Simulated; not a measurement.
Crystal: SnSe2.

```xyz
3
Lattice="3.8110 0.0000 0.0000 -1.9055 3.3004 0.0000 0.0000 0.0000 6.1360" Properties=species:S:1:pos:R:3 pbc="T T T"
Sn    0.0000    0.0000    0.0000
Se    1.9055    1.1001    4.6081
Se    0.0000    2.2003    1.5279
```

| Property | Result |
| --- | --- |
| Program | unnamed code |
| Task | relaxation of cell and atoms |
| Functional | RPBE |
| Potentials or basis | built-in PAW |
| Cutoff | 420 eV (not typed: the program's choice for these potentials) |
| k mesh | 8 × 8 × 5 |
| Occupations | fermi-dirac, width 0.05 eV |
| Spin | no spin polarisation |

At the start: volume 25.73 Å³/atom.

**Question.** Where does the relaxation end?

**Answer.** It ends after 15 steps and the volume is 35.91 Å³/atom (+39.6 %); space group P-3m1 (No. 164, to 0.05 Å).

Step by step:
```
step  energy change (eV)  largest force (eV/Å)  volume (Å³)
   1              0.0000                0.8323        77.18
   2             -0.0689                0.9719        86.54
   3             -0.1863                0.1147        92.62
   4             -0.2277                0.0610        91.33
   5             -0.2473                0.0526        92.81
   6             -0.2524                0.0464        95.09
   7             -0.2536                0.0032        96.60
   8             -0.2665                0.0009        96.60
   9             -0.2713                0.0112        98.49
  10             -0.2773                0.0209       102.51
  11             -0.2787                0.0118       104.22
  12             -0.2786                0.0647       108.50
  13             -0.2793                0.0011       108.13
  14             -0.2794                0.0001       107.72
  15             -0.2820                0.0015       107.72
```

Final structure:
```
Sn Se
1.0
     3.91446    0.00000    0.00000
    -1.95723    3.39002    0.00000
     0.00000    0.00000    8.11719
Sn Se
1 2
Direct
  0.00000 0.00000 0.00000
  0.66667 0.33333 0.80331
  0.33333 0.66667 0.19669
```

Caveat: the volume moved by over 15 %; the plane-wave basis is chosen anew once the cell has moved, so the energies of steps on either side of that aren't comparable; this functional lacks dispersion, which binds the layers, so the pressure and a relaxed spacing across them are unreliable, and here the layers came unbound; the volume moved by +40 % from the deposited cell, more than functionals usually miss; the PAW data sets come from PBE, with cores solved anew for the run's functional, which leaves a small shift of forces and pressure.

Cost: the RPBE cell relaxation behind this (3 atoms in its input) took 40 s on 2 threads of Arm Neoverse V1, with a peak memory of 0.44 GiB. Command: `dft run input.yaml --threads 2 --pin off --max-ram 5120MiB --backend cpu --events-out ev --progress --plain --runs-dir out`. The host was shared with other jobs. The program was a development build.
